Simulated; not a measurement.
**TaAl3: a closer look at a trial structure**

The task, for TaAl3: compute bands, density of states and charges, tighten the relaxation and compute its phonons.

Method: DFT PBE, scalar-relativistic, plane waves, PAW.

1 further run of the same task is left out (it didn't finish).

## (1) The starting structure

Symmetry: I4/mmm, No. 139, tetragonal system. Conventional cell: a = 3.859 Å, b = 3.859 Å, c = 8.565 Å, α = 90.00°, β = 90.00°, γ = 90.00°. Around Ta (site symmetry 4/mmm) lie 12 Al at 2.73 to 2.88 Å. Al (site symmetry 4/mmm) has 4 Ta at 2.73 Å and 8 Al at 2.88 Å as nearest neighbours. Al (site symmetry -4m2) is surrounded by 8 Al at 2.73 to 2.88 Å and 4 Ta at 2.88 Å.

As a file:

```cif
data_structure
_symmetry_space_group_name_H-M 'P 1'
_symmetry_Int_Tables_number 1
_cell_length_a 5.0780
_cell_length_b 5.0780
_cell_length_c 5.0780
_cell_angle_alpha 135.334
_cell_angle_beta 135.334
_cell_angle_gamma 65.012
_cell_volume 63.78
loop_
_atom_site_label
_atom_site_type_symbol
_atom_site_fract_x
_atom_site_fract_y
_atom_site_fract_z
_atom_site_occupancy
Ta1 Ta 0.50000 0.50000 0.00000 1
Al1 Al 0.00000 0.00000 0.00000 1
Al2 Al 0.75000 0.25000 0.50000 1
Al3 Al 0.25000 0.75000 0.50000 1
```

At a tolerance of 0.05 Å it has space group I4/mmm (No. 139); it has 15.94 Å³/atom, an uncorrected energy of -0.31 eV/atom over the elements.

## (2) Electronic structure at the relaxed geometry

File input.yaml:

```yaml
crystal:
  lattice:
    - [-1.9295862977, 1.9295862977, 4.2824649795]
    - [1.9295862977, -1.9295862977, 4.2824649795]
    - [1.9295862977, 1.9295862977, -4.2824649795]
  atoms:
    - { symbol: Ta, position: [0.5, 0.5, 0.0] }
    - { symbol: Al, position: [0.0, 0.0, 0.0] }
    - { symbol: Al, position: [0.75, 0.25, 0.5] }
    - { symbol: Al, position: [0.25, 0.75, 0.5] }
basis:
  ecutwfc: 420
kpoints:
  mp_grid: { grid: [16, 16, 16] }
  band_path:
    path:
      - [[0.0, 0.0, 0.0], [0.0, 0.0, 0.5], [0.25, 0.25, 0.25], [0.0, 0.5, 0.0], [0.0, 0.0, 0.0], [0.5, 0.5, -0.5], [0.30075523, 0.69924477, -0.30075523]]
      - [[-0.30075523, 0.30075523, 0.30075523], [0.0, 0.0, 0.0]]
      - [[0.0, 0.0, 0.5], [-0.10151046, 0.10151046, 0.5]]
      - [[0.5, 0.5, -0.10151046], [0.5, 0.5, -0.5]]
    npoints: 14
hamiltonian:
  xc: pbe
scf:
  occupations: { method: gaussian, width: 0.1 }
  n_extra_bands: 10
output:
  forces: true
  stress: true
  eigenvalues: true
  populations: true
  dos: { projected: true, de: 0.02, nscf_kmesh: { grid: [20, 20, 20] } }
  bader: true
  write_density: true
  write_potential: true
  elf: true
  volumetric_format: npy
```

Run with:

```console
$ dft run input.yaml --threads 1 --pin off --max-ram 2560MiB --backend cpu --events-out ev --progress --plain --runs-dir out
```

The program printed:

```text
Warning: RAYON_NUM_THREADS=1 ignored (pool sized by the plan → 1); use --threads N
scf.n_extra_bands = 10 over 11 filled bands (N_el = 22.0): the run solves 21 bands
Engine: dft, x86_64-unknown-linux-gnu
Pseudopotentials: kind: paw
Pseudopotential: Ta, paw, valence charge 13, recommended cutoff 420 eV (normal), Ta.paw
Pseudopotential: Al, paw, valence charge 3, recommended cutoff 420 eV (normal), Al.paw
Functional definition: PBE
  parameter kappa = 0.804
  parameter beta = 0.06672455060314922
  exchange = pbe_x(kappa = kappa, mu = beta*pi^2/3)
  correlation = pbe_c(beta = beta)
Crystal: 4 atoms, lattice volume = 63.780 Å³
Basis set: ecut = 420 eV, 1291 PW (Γ), exchange–correlation on 72×72×72 points (8 copies of the dense FFT grid, shifted against one another)
Bands: 21, of which v1, the nominal top of the filled ones, is band 11 counted from 1 (10 counted from 0)
Symmetry: 16 space group operations
Space group: I4/mmm (ITA 139), of the structure as read, at distance tolerance 4.0e-5 Å
k-points: 349 of 4096
Non-local potential: Ta, projectors of the file, l = 0: 3, l = 1: 2, l = 2: 2, l = 3: 1
Non-local potential: Al, projectors of the file, l = 0: 2, l = 1: 2, l = 2: 1
PAW form: soft (Blöchl's): semilocal exchange-correlation on the pseudo side does not see the compensation charge
PAW one-centre angular grid: Ta, 590 points (default); XC on 64 Gauss nodes
PAW one-centre angular grid: Al, 110 points (default); XC on 64 Gauss nodes
Initial density: superposition of atomic densities (neutral atoms: chi_scale 0, normalization atom), corrected by the library's trained network
Initial wavefunctions: pseudopotential atomic-orbital guess
Functional: x = pbe(κ = 0.804, μ = 0.2195149727645171), c = pbe(β = 0.06672455060314922)
SCF iter   1: F=—  HF=-11546.021213 eV  |F-HF|=—  |Δ(HF+E_count)|=         —  Δρ=2.11e-3  dr2=3.13e-3  ethr=1.77e-3  ⟨swp⟩=5.6  Hψ=40559  notcnv=0  defer=153
preconditioner: auto → Kerker (q_TF=auto, 2.285 Å⁻¹)  [metal: Δε(μ)=0.016 eV  Ē_g=8.705 eV  σ=0.100 eV  W_gap=0.09  n_scr=10 (ndim 8)  ℏωp=17.4 eV  f_vac=0.000  D(μ)=0.70/eV (n_scr^D=0)]
SCF iter   2: F=—  HF=-11546.021229 eV  |F-HF|=—  |Δ(HF+E_count)|=   1.61e-5  Δρ=1.01e-3  dr2=3.17e-4  ethr=1.42e-5  ⟨swp⟩=1.4  Hψ=10385  notcnv=0  defer=255
SCF iter   3: F=—  HF=-11546.021364 eV  |F-HF|=—  |Δ(HF+E_count)|=   1.36e-4  Δρ=3.93e-4  dr2=6.26e-5  ethr=1.44e-6  ⟨swp⟩=1.0  Hψ=6146  notcnv=0  defer=255
SCF iter   4: F=—  HF=-11546.021393 eV  |F-HF|=—  |Δ(HF+E_count)|=   2.84e-5  Δρ=4.09e-5  dr2=8.32e-7  ethr=2.85e-7  ⟨swp⟩=2.2  Hψ=8415  notcnv=0  defer=255
iter 5 did not close the SCF: its close was put off for the readings that it lacked (scf_convergence_deferred on its scf_iter line)
SCF iter   5: F=-11546.021393 eV  HF=-11546.021393 eV  |F-HF|=1.01e-8  |Δ(HF+E_count)|=   4.05e-8  Δρ=5.66e-6  dr2=2.19e-8  ethr=3.78e-9  ⟨swp⟩=2.4  Hψ=8500  notcnv=0  defer=255
SCF iter   6: F=-11546.021393 eV  HF=-11546.021393 eV  |F-HF|=8.55e-11  |Δ(HF+E_count)|=   2.17e-9  Δρ=1.06e-6  dr2=6.34e-10  ethr=9.96e-11  ⟨swp⟩=9.6  Hψ=46641  notcnv=0
SCF 1 converged in 6 iterations: F = -11546.021393 eV  dr2 = 6.34e-10
NSCF: frozen V_eff on 130 k-points
NSCF: frozen V_eff on 641 k-points
SCF converged after 6 iterations
Free energy (F): -11546.021393 eV
Harris-Foulkes:  -11546.021393 eV  (|F-HF|=8.55e-11)
Internal energy: -11546.017810 eV  (E = F + TS)
E sigma→0 (E₀):  -11546.019601 eV
Entropy (-TS):   -0.003583 eV (-0.896 meV/atom)
Fermi energy:    11.648651 eV
--- Per-component energies (eV) ---
  E_band       = -140.265608
  E_kinetic    = 438.163371
  E_local      = -966.312977  (includes V_loc(G=0)·N_el)
  E_nonlocal   = 46.199254
  E_hartree    = 379.928379
  E_xc         = -339.256568
  E_vxc        = -293.031871  (∫ρ·V_xc dr)
  E_paw        = -9799.617831  (= ΣΔE_a)
  E_vpaw       = -125.140074  (= ΣTr[D̂ρ^β])
  E_aug_tail   = 0.000149  (compensation charges beyond the density's cutoff)
  E_ewald      = -1305.121587
  E_smearing   = -0.003583  (= −TS)
  E_closure    = 0.000000  (closes the sum)
  Σ components = -11546.021393   (vs F -11546.021393, Δ=0.00e0)
--- Forces (eV/Å), atoms counted from 1 ---
  atom   1  Ta     0.00000000     0.00000000    -0.00000000
  atom   2  Al     0.00000000    -0.00000000    -0.00000000
  atom   3  Al    -0.00000000     0.00000000    -0.00000000
  atom   4  Al     0.00000000     0.00000000     0.00000000
  max |Σ_I F_I| component: 1.73e-17 eV/Å
--- Stress (GPa, compression-positive) ---
       -0.038038       0.000000       0.000000
        0.000000      -0.038038       0.000000
        0.000000       0.000000       0.040647
  P = ⅓ Tr σ = -0.0118 GPa (-0.118 kbar)
--- Band table (eV; the first three rows and the last of 349) ---
  k-point 0: bands = ["-56.0280", "-22.6446", "-22.6446", "-22.4624", "0.7869", "7.6600", "8.6682", "8.8296", "9.4236", "9.4236", "11.7968", "12.8936", "12.8936", "13.2850", "13.5965", "15.9570", "16.5111", "16.5111", "17.6051", "20.2156", "20.2156"]
  k-point 1: bands = ["-56.0279", "-22.6464", "-22.6461", "-22.4622", "0.8749", "7.7410", "8.4617", "8.7970", "9.1707", "9.6420", "11.2752", "13.0074", "13.0682", "13.5115", "13.6383", "16.0954", "16.5339", "16.7466", "17.7830", "19.2058", "19.8130"]
  k-point 2: bands = ["-56.0278", "-22.6513", "-22.6503", "-22.4615", "1.1364", "7.9751", "8.1332", "8.6068", "8.7188", "9.9682", "10.3110", "13.2266", "13.3022", "13.3827", "14.4671", "16.1023", "16.6358", "17.3359", "17.3485", "19.2499", "19.3357"]
  k-point 348: bands = ["-56.0279", "-22.6450", "-22.6450", "-22.4673", "2.8687", "3.0222", "8.2531", "10.2561", "10.2561", "10.3688", "11.6151", "11.6151", "11.9952", "14.5325", "16.8413", "17.1524", "17.1968", "17.1968", "17.2239", "19.3196", "19.3196"]
--- Löwdin populations: 4 sites ---
  site symbol       q [e]
     0     Ta     12.9293
     1     Al      2.9258
     2     Al      2.9974
     3     Al      2.9974
  spilling = 0.006822 (of n_electrons = 22.000000)
--- Bader charges: 4 sites ---
  site symbol  charge [e]  shift [e]
     0     Ta     -0.9461     0.0071
     1     Al      0.3465     0.0074
     2     Al      0.2998     0.0001
     3     Al      0.2998     0.0001
  estimated error of the sums over rays = 1.1e-3 e
```

It took 1.8 min on 1 thread of Intel Xeon at 2.70GHz, shared host; peak memory 0.83 GiB.

Per atom:

```csv
atom,Löwdin electrons,Bader charge (e),Bader volume (Å³)
Ta1,12.93,-0.95,23.3
Al2,2.93,+0.35,13.2
Al3,3.00,+0.30,13.7
Al4,3.00,+0.30,13.7
```

The Löwdin counts miss 0.15 of the 22 electrons, which the atomic orbitals do not span, so they are no charges.

From bands.tsv, the levels nearest the Fermi level at the path's corners, in eV from the Fermi level:

```tsv
point	band 8	band 9	band 10	band 11	band 12	band 13	band 14	band 15
Γ	-2.82	-2.23	-2.23	0.15	1.25	1.25	1.64	1.95
X	-4.14	-3.40	-3.08	-2.12	1.08	2.06	2.40	2.69
P	-5.04	-2.64	-2.64	-1.69	-0.21	1.42	2.06	3.49
N	-3.31	-2.25	-1.31	-0.33	1.57	1.58	2.50	3.04
Γ	-2.82	-2.23	-2.23	0.15	1.25	1.25	1.64	1.95
M	-1.39	-1.39	-1.28	-0.03	-0.03	0.35	2.88	5.19
S	-2.19	-1.80	-1.40	-0.23	1.20	1.84	2.44	2.92
S0	-2.19	-1.80	-1.40	-0.23	1.20	1.84	2.44	2.92
Γ	-2.82	-2.23	-2.23	0.15	1.25	1.25	1.64	1.95
X	-4.14	-3.40	-3.08	-2.12	1.08	2.06	2.40	2.69
R	-4.51	-2.88	-2.31	-1.98	1.44	1.62	1.99	3.44
G	-4.51	-2.88	-2.31	-1.98	1.44	1.62	1.99	3.44
M	-1.39	-1.39	-1.28	-0.03	-0.03	0.35	2.88	5.19
```

Counts of states by energy window (eV from the Fermi level), total and by projection:

```csv
from,to,total,Ta 5d,Al 3s,Al 3p
-8,-7,0.94,0.09,0.31,0.48
-7,-6,1.03,0.17,0.29,0.51
-6,-5,1.25,0.24,0.34,0.59
-5,-4,1.28,0.32,0.26,0.62
-4,-3,1.67,0.50,0.27,0.81
-3,-2,2.69,1.05,0.21,1.34
-2,-1,2.64,1.34,0.13,1.09
-1,0,1.13,0.80,0.03,0.27
0,1,1.32,0.60,0.13,0.40
1,2,2.96,1.45,0.24,0.91
2,3,1.71,0.56,0.34,0.55
3,4,2.27,0.64,0.63,0.62
4,5,2.76,0.71,0.54,1.01
5,6,1.59,0.26,0.27,0.74
```

Below -8 eV lie 9 or so more states.

The maps below are laid out on this run's own conventional cell (a, b, c = 3.859, 3.859, 8.565 Å).

Density in a lattice plane of the grid's cell (edges 3.86 and 8.56 Å, at 0.000 of the third edge), which holds Ta and Al.

Ten even steps from ' ' (0.06 e/Å³) to '@' (4.49 e/Å³):
```
                    
                    
                    
                    
                    
                    
                    
::..              ..
@@##::          ::##
**@@--          --@@
@@##::          ::##
::..              ..
                    
                    
                    
                    
                    
                    
                    
                    
```
Columns run along the first of these edges and rows up along the second, over one cell in 10 and 20 even steps from the bottom left corner. Atoms in the plane (fractional): Ta at (0.00, 0.50), Al at (0.00, 0.00), Al at (0.50, 0.75), Al at (0.50, 0.25).

ELF in the same plane.

Values, 12 rows by 6 columns:
```
0.11 0.52 0.61 0.54 0.61 0.52
0.19 0.35 0.48 0.28 0.48 0.35
0.34 0.48 0.14 0.17 0.14 0.48
0.27 0.49 0.61 0.28 0.61 0.49
0.62 0.35 0.33 0.54 0.33 0.35
0.00 0.65 0.11 0.41 0.11 0.65
0.62 0.35 0.33 0.54 0.33 0.35
0.27 0.49 0.61 0.28 0.61 0.49
0.34 0.48 0.14 0.17 0.14 0.48
0.19 0.35 0.48 0.28 0.48 0.35
0.11 0.52 0.61 0.54 0.61 0.52
0.19 0.22 0.61 0.41 0.61 0.22
```
Columns run along the first of these edges and rows up along the second, over one cell in 6 and 12 even steps from the bottom left corner. Atoms in the plane (fractional): Ta at (0.00, 0.50), Al at (0.00, 0.00), Al at (0.50, 0.75), Al at (0.50, 0.25).

Both are smooth fields of the valence electrons: close to the nuclei they are not physical.

Outside the cores ELF peaks at 0.68 beside Al, off the lines to its neighbours, 1.2 Å from Al; 0.67 on the Al–Al line, 1.0 Å from Al.

## (3) Changing settings: mp_grid.grid [24, 24, 24], chi_scale 0.0

File input.yaml:

```yaml
crystal:
  lattice:
    - [-1.9295862977, 1.9295862977, 4.2824649795]
    - [1.9295862977, -1.9295862977, 4.2824649795]
    - [1.9295862977, 1.9295862977, -4.2824649795]
  atoms:
    - { symbol: Ta, position: [0.5, 0.5, 0.0] }
    - { symbol: Al, position: [0.0, 0.0, 0.0] }
    - { symbol: Al, position: [0.75, 0.25, 0.5] }
    - { symbol: Al, position: [0.25, 0.75, 0.5] }
basis:
  ecutwfc: 420
kpoints:
  mp_grid: { grid: [24, 24, 24] }
hamiltonian:
  xc: pbe
scf:
  occupations: { method: gaussian, width: 0.1 }
  initial_density: { chi_scale: 0.0 }
output:
  forces: true
  eigenvalues: true
  stress: true
```

Run with:

```console
$ dft run input.yaml --threads 1 --pin off --max-ram 2560MiB --backend cpu --events-out ev --progress --plain --runs-dir out
```

The program printed, cut to the lines that bear on the results:

```text
Warning: RAYON_NUM_THREADS=1 ignored (pool sized by the plan → 1); use --threads N
[...]
[... 4 set-up lines as earlier in the session ...]
[...]
Crystal: 4 atoms, lattice volume = 63.780 Å³
Basis set: ecut = 420 eV, 1291 PW (Γ), exchange–correlation on 72×72×72 points (8 copies of the dense FFT grid, shifted against one another)
Bands: 15, of which v1, the nominal top of the filled ones, is band 11 counted from 1 (10 counted from 0)
[... 2 set-up lines as earlier in the session ...]
k-points: 1063 of 13824
[...]
SCF iter   1: F=—  HF=-11546.237453 eV  |F-HF|=—  |Δ(HF+E_count)|=         —  Δρ=3.27e-2  dr2=6.46e-1  ethr=3.10e-3  ⟨swp⟩=5.7  Hψ=93906  notcnv=0
[...]
SCF iter   7: F=-11546.021439 eV  HF=-11546.021439 eV  |F-HF|=3.67e-10  |Δ(HF+E_count)|=   1.84e-8  Δρ=1.95e-6  dr2=2.10e-9  ethr=3.48e-10  ⟨swp⟩=3.0  Hψ=51203  notcnv=0
[...]
SCF converged after 7 iterations
Free energy (F): -11546.021439 eV
[...]
E sigma→0 (E₀):  -11546.019649 eV
Entropy (-TS):   -0.003581 eV (-0.895 meV/atom)
Fermi energy:    11.647751 eV
[...]
--- Forces (eV/Å), atoms counted from 1 ---
  atom   1  Ta     0.00000000     0.00000000    -0.00000000
  atom   2  Al     0.00000000    -0.00000000    -0.00000000
  atom   3  Al    -0.00000000     0.00000000    -0.00000000
  atom   4  Al     0.00000000     0.00000000     0.00000000
[...]
--- Stress (GPa, compression-positive) ---
       -0.042496       0.000000       0.000000
        0.000000      -0.042496       0.000000
        0.000000       0.000000       0.057991
  P = ⅓ Tr σ = -0.0090 GPa (-0.090 kbar)
--- Band table (eV; the first three rows and the last of 1063) ---
  k-point 0: bands = ["-56.0293", "-22.6461", "-22.6461", "-22.4630", "0.7869", "7.6598", "8.6683", "8.8289", "9.4235", "9.4235", "11.7959", "12.8933", "12.8933", "13.2852", "13.5968"]
[...]
```

Wall time 47 s (1 thread of Intel Xeon at 2.70GHz, shared host); peak memory 1.1 GiB.

```csv
run,ending,energy change,pressure (GPa),gap (eV),force (eV/Å),cycles,time
step 2,converged,0,0.0,0.00,0.00,6,1.8 min
variant,converged,0.0 meV/atom,0.0,0.00,0.00,7,47 s
```

Changing the k-point mesh and start hardly moves the energy: 0.0 meV/atom.

(Part 1 of 2 ends here.)
